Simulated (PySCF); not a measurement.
# Bk⁶³⁺: ionisation energy in even-tempered 18s14p8d4f4g

Each state of berkelium is computed at each level; their differences give the ionisation energy. How far do the methods differ?

Program: PySCF 2.14.0. Level of theory: unrestricted determinants in a Gaussian basis, no spin-orbit coupling in the energies. These are calculated values, not measurements, unless marked.

## 1. Starting point

- Element: berkelium (Z = 97)
- Basis: an uncontracted even-tempered set (18 s from 9.8 bohr⁻², ratio 2.5; 14 p from 13 bohr⁻², ratio 2.5; 8 d from 23 bohr⁻², ratio 2.5; 4 f from 63 bohr⁻², ratio 2.7; 4 g from 95 bohr⁻², ratio 2.7)
- Hamiltonian: scalar relativity by spin-free X2C-1e
- State 1: Bk⁶³⁺: [Ar] 3d10 4s2 4p4, high-spin 3P determinant
- Needed too, but not shown: Bk⁶²⁺ [Ar] 3d10 4s2 4p5 (2P)
- Methods: UHF, LDA, PBE, PBE0, r2SCAN, PW91, M06-2X, MP2
- Core shells frozen in the correlated runs: outer shells: [Ne] (for Bk⁶³⁺)

The outer shells:

Bk63+ [Ar] 3d10 4s2 4p4
```
[Ar] core
3d [↑↓][↑↓][↑↓][↑↓][↑↓]
4s [↑↓]
4p [↑↓][↑ ][↑ ]
```

One driver process ran all states and methods and kept the integrals in memory. Each run is shown as a PySCF script that sums up its settings (the driver passes frozen orbitals as a list and adds second-order terms of double hybrids); the logs are those of the runs themselves. The driver starts from symmetry-adapted Hartree-Fock orbitals, holds the occupation by maximum overlap and uses a logarithmic radial grid for functionals, so a plain start would take other cycles.

It was started by

```
$ OMP_NUM_THREADS=2 python atomrun2.py TASK.json OUT
```

The integrals over 164 functions and the set-up took 1.3 s of CPU time.

## 2. Bk⁶³⁺, method by method

**UHF**

Contents of input.py:

```python
from pyscf import gto, scf, dft, mp, cc
mol = gto.M(atom="Bk 0 0 0", charge=63, spin=2, symmetry="D2h",
            basis=gto.etbs([(0, 18, 9.8, 2.5), (1, 14, 13, 2.5), (2, 8, 23, 2.5), (3, 4, 63, 2.7), (4, 4, 95, 2.7)]),
            nucmod="G")
mf = scf.UHF(mol).sfx2c1e()
mf.irrep_nelec = {'Ag': (6, 6), 'B1g': (1, 1), 'B2g': (1, 1), 'B3g': (1, 1), 'B1u': (3, 2), 'B2u': (3, 3), 'B3u': (3, 2)}
mf.kernel()
```

What it wrote:

```text
damping factor = 0
level_shift factor = 0
DIIS = <class 'pyscf.scf.diis.CDIIS'>
diis_start_cycle = 1
diis_space = 10
diis_damp = 0
SCF conv_tol = 1e-09
SCF conv_tol_grad = None
number electrons alpha = 18  beta = 16
cycle= 1 E= -28687.0081797674  delta_E= -0.0074  |g|= 0.0505  |ddm|= 0.0457
cycle= 2 E= -28687.008245786  delta_E= -6.6e-05  |g|= 0.00533  |ddm|= 0.0046
cycle= 3 E= -28687.0082465215  delta_E= -7.35e-07  |g|= 5.34e-05  |ddm|= 0.000529
cycle= 4 E= -28687.0082465214  delta_E= 3.64e-11  |g|= 3.34e-06  |ddm|= 2.84e-06
converged SCF energy = -28687.0082465214  <S^2> = 2.0003517  2S+1 = 3.0002345
```

It took 11 s on 2 threads of Neoverse-V2, shared host, the integrals not counted.

Orbital energies by shell (radii are means over both spins):

```
shell  electrons  mean orbital energy (eV)  spread (eV)  rms radius (bohr)
 1s α          1                 -136300.6            0             0.0140
 1s β          1                 -136293.7            0             0.0140
 2s α          1                  -29308.0            0             0.0569
 2s β          1                  -29304.2            0             0.0569
 2p α          3                  -24802.0        4.548             0.0544
 2p β          3                  -24794.7        3.321             0.0544
 3s α          1                  -10305.3            0              0.143
 3s β          1                  -10298.1            0              0.143
 3p α          3                   -9033.8        8.144              0.148
 3p β          3                   -9024.0        2.651              0.148
 3d α          5                   -7959.9        7.318              0.136
 3d β          5                   -7955.3        3.839              0.136
 4s α          1                   -4975.1            0              0.287
 4s β          1                   -4936.7            0              0.287
 4p α          3                   -4489.1       10.727              0.304
 4p β          1                   -4472.2            0              0.304
```

⟨S²⟩ = 2.000, ⟨L²⟩ = 2.00.

Spin-orbit constants on these orbitals (cm⁻¹; bare nucleus, screened nucleus, mean field): 4p 1965000, 1925000, 1916000. To first order in LS coupling the lowest level has J = 2 and lies 119 eV below the centre of the term.

Spin-orbit coupling is strong in this species (close to jj coupling), so the high-spin LS determinant is a model state, not a physical level.

**LDA**

input.py, as changed from the run before:

```diff
@@ -4,3 +4,3 @@
             nucmod="G")
-mf = scf.UHF(mol).sfx2c1e()
+mf = dft.UKS(mol, xc="LDA,VWN").sfx2c1e()
 mf.irrep_nelec = {'Ag': (6, 6), 'B1g': (1, 1), 'B2g': (1, 1), 'B3g': (1, 1), 'B1u': (3, 2), 'B2u': (3, 3), 'B3u': (3, 2)}
```

What it wrote:

```text
damping factor = 0
level_shift factor = 0
DIIS = <class 'pyscf.scf.diis.CDIIS'>
diis_start_cycle = 1
diis_space = 10
diis_damp = 0
SCF conv_tol = 1e-09
SCF conv_tol_grad = None
number electrons alpha = 18  beta = 16
XC functionals = LDA,VWN
    P. A. M. Dirac.,  Math. Proc. Cambridge Philos. Soc. 26, 376 (1930)
    F. Bloch.,  Z. Phys. 57, 545 (1929)
    S. H. Vosko, L. Wilk, and M. Nusair.,  Can. J. Phys. 58, 1200 (1980)
cycle= 1 E= -28673.6162786979  delta_E= -0.0462  |g|= 0.127  |ddm|= 0.0568
cycle= 2 E= -28673.6163072475  delta_E= -2.85e-05  |g|= 0.0134  |ddm|= 0.00262
cycle= 3 E= -28673.6163077916  delta_E= -5.44e-07  |g|= 0.000808  |ddm|= 0.000389
cycle= 4 E= -28673.616307794  delta_E= -2.32e-09  |g|= 7.91e-06  |ddm|= 2.51e-05
cycle= 5 E= -28673.616307794  delta_E= -7.28e-12  |g|= 7.27e-08  |ddm|= 2.47e-07
converged SCF energy = -28673.616307794  <S^2> = 2.0000436  2S+1 = 3.0000291
```

It took 0.99 s on 2 threads of Neoverse-V2, shared host, the integrals not counted.

**PBE**

input.py, as changed from the run before:

```diff
@@ -4,3 +4,3 @@
             nucmod="G")
-mf = dft.UKS(mol, xc="LDA,VWN").sfx2c1e()
+mf = dft.UKS(mol, xc="PBE").sfx2c1e()
 mf.irrep_nelec = {'Ag': (6, 6), 'B1g': (1, 1), 'B2g': (1, 1), 'B3g': (1, 1), 'B1u': (3, 2), 'B2u': (3, 3), 'B3u': (3, 2)}
```

What it wrote:

```text
damping factor = 0
level_shift factor = 0
DIIS = <class 'pyscf.scf.diis.CDIIS'>
diis_start_cycle = 1
diis_space = 10
diis_damp = 0
SCF conv_tol = 1e-09
SCF conv_tol_grad = None
number electrons alpha = 18  beta = 16
XC functionals = PBE
    J. P. Perdew, K. Burke, and M. Ernzerhof.,  Phys. Rev. Lett. 77, 3865 (1996)
    J. P. Perdew, K. Burke, and M. Ernzerhof.,  Phys. Rev. Lett. 78, 1396 (1997)
    J. P. Perdew, K. Burke, and M. Ernzerhof.,  Phys. Rev. Lett. 77, 3865 (1996)
    J. P. Perdew, K. Burke, and M. Ernzerhof.,  Phys. Rev. Lett. 78, 1396 (1997)
cycle= 1 E= -28692.7677410848  delta_E= -0.0426  |g|= 0.0618  |ddm|= 0.0576
cycle= 2 E= -28692.767748466  delta_E= -7.38e-06  |g|= 0.00226  |ddm|= 0.00132
cycle= 3 E= -28692.7677484867  delta_E= -2.08e-08  |g|= 0.000161  |ddm|= 6.61e-05
cycle= 4 E= -28692.7677484868  delta_E= -1.16e-10  |g|= 1.15e-05  |ddm|= 5.29e-06
converged SCF energy = -28692.7677484868  <S^2> = 2.0000674  2S+1 = 3.000045
```

Time after the integrals: 1.1 s (2 threads of Neoverse-V2, shared host).

**PBE0**

input.py, as changed from the run before:

```diff
@@ -4,3 +4,3 @@
             nucmod="G")
-mf = dft.UKS(mol, xc="PBE").sfx2c1e()
+mf = dft.UKS(mol, xc="PBE0").sfx2c1e()
 mf.irrep_nelec = {'Ag': (6, 6), 'B1g': (1, 1), 'B2g': (1, 1), 'B3g': (1, 1), 'B1u': (3, 2), 'B2u': (3, 3), 'B3u': (3, 2)}
```

What it wrote:

```text
damping factor = 0
level_shift factor = 0
DIIS = <class 'pyscf.scf.diis.CDIIS'>
diis_start_cycle = 1
diis_space = 10
diis_damp = 0
SCF conv_tol = 1e-09
SCF conv_tol_grad = None
number electrons alpha = 18  beta = 16
XC functionals = PBE0
    C. Adamo and V. Barone.,  J. Chem. Phys. 110, 6158 (1999)
    M. Ernzerhof and G. E. Scuseria.,  J. Chem. Phys. 110, 5029 (1999)
cycle= 1 E= -28691.8054869645  delta_E= -0.0258  |g|= 0.0454  |ddm|= 0.0489
cycle= 2 E= -28691.8054932731  delta_E= -6.31e-06  |g|= 0.00141  |ddm|= 0.00126
cycle= 3 E= -28691.8054932845  delta_E= -1.13e-08  |g|= 0.0001  |ddm|= 5.5e-05
cycle= 4 E= -28691.8054932845  delta_E= -2.55e-11  |g|= 1.06e-05  |ddm|= 3.98e-06
converged SCF energy = -28691.8054932845  <S^2> = 2.000116  2S+1 = 3.0000774
```

It took 2.7 s on 2 threads of Neoverse-V2, shared host, the integrals not counted.

**r2SCAN**

input.py, as changed from the run before:

```diff
@@ -4,3 +4,3 @@
             nucmod="G")
-mf = dft.UKS(mol, xc="PBE0").sfx2c1e()
+mf = dft.UKS(mol, xc="R2SCAN").sfx2c1e()
 mf.irrep_nelec = {'Ag': (6, 6), 'B1g': (1, 1), 'B2g': (1, 1), 'B3g': (1, 1), 'B1u': (3, 2), 'B2u': (3, 3), 'B3u': (3, 2)}
```

What it wrote:

```text
damping factor = 0
level_shift factor = 0
DIIS = <class 'pyscf.scf.diis.CDIIS'>
diis_start_cycle = 1
diis_space = 10
diis_damp = 0
SCF conv_tol = 1e-09
SCF conv_tol_grad = None
number electrons alpha = 18  beta = 16
XC functionals = R2SCAN
    J. W. Furness, A. D. Kaplan, J. Ning, J. P. Perdew, and J. Sun.,  J. Phys. Chem. Lett. 11, 8208-8215 (2020)
    J. W. Furness, A. D. Kaplan, J. Ning, J. P. Perdew, and J. Sun.,  J. Phys. Chem. Lett. 11, 9248-9248 (2020)
    J. W. Furness, A. D. Kaplan, J. Ning, J. P. Perdew, and J. Sun.,  J. Phys. Chem. Lett. 11, 8208-8215 (2020)
    J. W. Furness, A. D. Kaplan, J. Ning, J. P. Perdew, and J. Sun.,  J. Phys. Chem. Lett. 11, 9248-9248 (2020)
cycle= 1 E= -28691.8233195685  delta_E= -0.0234  |g|= 0.0571  |ddm|= 0.0499
cycle= 2 E= -28691.8233273079  delta_E= -7.74e-06  |g|= 0.00323  |ddm|= 0.00162
cycle= 3 E= -28691.82332735  delta_E= -4.21e-08  |g|= 0.000388  |ddm|= 0.000113
cycle= 4 E= -28691.8233273505  delta_E= -4.95e-10  |g|= 7.92e-06  |ddm|= 1.12e-05
converged SCF energy = -28691.8233273505  <S^2> = 2.0001671  2S+1 = 3.0001114
```

Time after the integrals: 2.7 s (2 threads of Neoverse-V2, shared host).

**PW91**

input.py, as changed from the run before:

```diff
@@ -4,3 +4,3 @@
             nucmod="G")
-mf = dft.UKS(mol, xc="R2SCAN").sfx2c1e()
+mf = dft.UKS(mol, xc="PW91,PW91").sfx2c1e()
 mf.irrep_nelec = {'Ag': (6, 6), 'B1g': (1, 1), 'B2g': (1, 1), 'B3g': (1, 1), 'B1u': (3, 2), 'B2u': (3, 3), 'B3u': (3, 2)}
```

What it wrote:

```text
damping factor = 0
level_shift factor = 0
DIIS = <class 'pyscf.scf.diis.CDIIS'>
diis_start_cycle = 1
diis_space = 10
diis_damp = 0
SCF conv_tol = 1e-09
SCF conv_tol_grad = None
number electrons alpha = 18  beta = 16
XC functionals = PW91,PW91
    J. P. Perdew. In P. Ziesche and H. Eschrig, editors, Proceedings of the 75. WE-Heraeus-Seminar and 21st Annual International Symposium on Electronic Structure of Solids, 11. Berlin, 1991. Akademie Verlag.
    J. P. Perdew, J. A. Chevary, S. H. Vosko, K. A. Jackson, M. R. Pederson, D. J. Singh, and C. Fiolhais.,  Phys. Rev. B 46, 6671 (1992)
    J. P. Perdew, J. A. Chevary, S. H. Vosko, K. A. Jackson, M. R. Pederson, D. J. Singh, and C. Fiolhais.,  Phys. Rev. B 48, 4978 (1993)
    J. P. Perdew. In P. Ziesche and H. Eschrig, editors, Proceedings of the 75. WE-Heraeus-Seminar and 21st Annual International Symposium on Electronic Structure of Solids, 11. Berlin, 1991. Akademie Verlag.
    J. P. Perdew, J. A. Chevary, S. H. Vosko, K. A. Jackson, M. R. Pederson, D. J. Singh, and C. Fiolhais.,  Phys. Rev. B 46, 6671 (1992)
    J. P. Perdew, J. A. Chevary, S. H. Vosko, K. A. Jackson, M. R. Pederson, D. J. Singh, and C. Fiolhais.,  Phys. Rev. B 48, 4978 (1993)
cycle= 1 E= -28694.6348090921  delta_E= -0.0438  |g|= 0.0673  |ddm|= 0.0604
cycle= 2 E= -28694.6348167118  delta_E= -7.62e-06  |g|= 0.00264  |ddm|= 0.0015
cycle= 3 E= -28694.6348167321  delta_E= -2.03e-08  |g|= 0.000142  |ddm|= 6.68e-05
cycle= 4 E= -28694.6348167321  delta_E= -2.55e-11  |g|= 1.09e-05  |ddm|= 4.14e-06
converged SCF energy = -28694.6348167321  <S^2> = 2.000066  2S+1 = 3.000044
```

Time after the integrals: 1.1 s (2 threads of Neoverse-V2, shared host).

**M06-2X**

input.py, as changed from the run before:

```diff
@@ -4,3 +4,3 @@
             nucmod="G")
-mf = dft.UKS(mol, xc="PW91,PW91").sfx2c1e()
+mf = dft.UKS(mol, xc="M062X").sfx2c1e()
 mf.irrep_nelec = {'Ag': (6, 6), 'B1g': (1, 1), 'B2g': (1, 1), 'B3g': (1, 1), 'B1u': (3, 2), 'B2u': (3, 3), 'B3u': (3, 2)}
```

What it wrote:

```text
damping factor = 0
level_shift factor = 0
DIIS = <class 'pyscf.scf.diis.CDIIS'>
diis_start_cycle = 1
diis_space = 10
diis_damp = 0
SCF conv_tol = 1e-09
SCF conv_tol_grad = None
number electrons alpha = 18  beta = 16
XC functionals = M062X
    Y. Zhao and D. G. Truhlar.,  Theor. Chem. Acc. 120, 215 (2008)
    Y. Zhao and D. G. Truhlar.,  Theor. Chem. Acc. 120, 215 (2008)
cycle= 1 E= -28694.1798541448  delta_E= -0.0512  |g|= 0.243  |ddm|= 0.0542
cycle= 2 E= -28694.1798820312  delta_E= -2.79e-05  |g|= 0.00841  |ddm|= 0.00263
cycle= 3 E= -28694.1798822703  delta_E= -2.39e-07  |g|= 0.00105  |ddm|= 0.000261
cycle= 4 E= -28694.1798822738  delta_E= -3.55e-09  |g|= 2.8e-05  |ddm|= 2.92e-05
cycle= 5 E= -28694.1798822738  delta_E= -2.18e-11  |g|= 6.92e-07  |ddm|= 1.31e-06
converged SCF energy = -28694.1798822738  <S^2> = 2.0002584  2S+1 = 3.0001723
```

It took 5.2 s on 2 threads of Neoverse-V2, shared host, the integrals not counted.

**MP2 (outer shells)**

input.py, as changed from the run before:

```diff
@@ -4,4 +4,5 @@
             nucmod="G")
-mf = dft.UKS(mol, xc="M062X").sfx2c1e()
+mf = scf.UHF(mol).sfx2c1e()
 mf.irrep_nelec = {'Ag': (6, 6), 'B1g': (1, 1), 'B2g': (1, 1), 'B3g': (1, 1), 'B1u': (3, 2), 'B2u': (3, 3), 'B3u': (3, 2)}
 mf.kernel()
+mp.UMP2(mf, frozen=5).kernel()
```

The driver printed no log here.

It took 3.7 s on 2 threads of Neoverse-V2, shared host, the integrals not counted.

With 24 electrons correlated, the MP2 correlation energy is -1.21582 hartree (-0.42123 same spin, -0.79460 opposite spin); the SCS form gives -1.09393. Largest pairs of shells: 3d-3d -0.4197, 3p-3d -0.2030, 3d-4p -0.1457, 4p-4p -0.0931, 4s-4p -0.0699.

Radial density 4πr²ρ of Bk⁶³⁺ at UHF, without picture-change correction:

```
r (bohr)  density  spin density
0.000285     13.0         0.000
0.000480     23.5         0.000
0.000807     40.5         0.001
 0.00136     66.8         0.003
 0.00228      102         0.013
 0.00384      139         0.051
 0.00646      155         0.204
  0.0109      136         0.705
  0.0183      127         1.771
  0.0308      180         2.138
  0.0517      165         0.063
  0.0870      151         3.266
   0.146      129         0.514
   0.246     41.8         8.599
   0.414     8.66         3.212
   0.697   0.0237         0.007
```

## 3. The energy differences

Ionisation energy: Bk⁶²⁺ [Ar] 3d10 4s2 4p5 (2P) → Bk⁶³⁺ [Ar] 3d10 4s2 4p4 (3P).

```
                method  value (eV)  less the reference (eV)
                   UHF      4395.3                   +114.3
                   LDA      4398.4                   +117.4
                   PBE      4397.6                   +116.6
                  PBE0      4397.5                   +116.5
                r2SCAN      4397.7                   +116.7
                  PW91      4398.4                   +117.4
                M06-2X      4397.2                   +116.2
    MP2 (outer shells)      4397.0                   +116.0
SCS-MP2 (outer shells)      4396.8                   +115.8
```

Reference: 4281 ± 15 eV (theoretical estimate listed by NIST; NIST Atomic Spectra Database, ionization energies). Spin-orbit coupling is strong in these open shells (close to jj coupling). The scalar numbers leave it out, so it can dominate the gap to the real levels. For this ion Breit and QED terms and the two-electron picture change, all absent here, are large against electron correlation.

The differences also use runs on Bk⁶²⁺ [Ar] 3d10 4s2 4p5 (2P), which are not shown here.

## 4. Outcome

| quantity | value |
| --- | --- |
| ionisation energy, Bk⁶²⁺ | UHF 4395.3, MP2 (outer shells) 4397.0 eV; reference 4281 ± 15 |

The methods span 3.173 eV, from UHF (4395.3) to LDA (4398.4). The reference is uncertain or not like for like (spin-orbit coupling or other relativistic terms), so no ranking of close methods is drawn. The basis is finite, and no extrapolation was made.
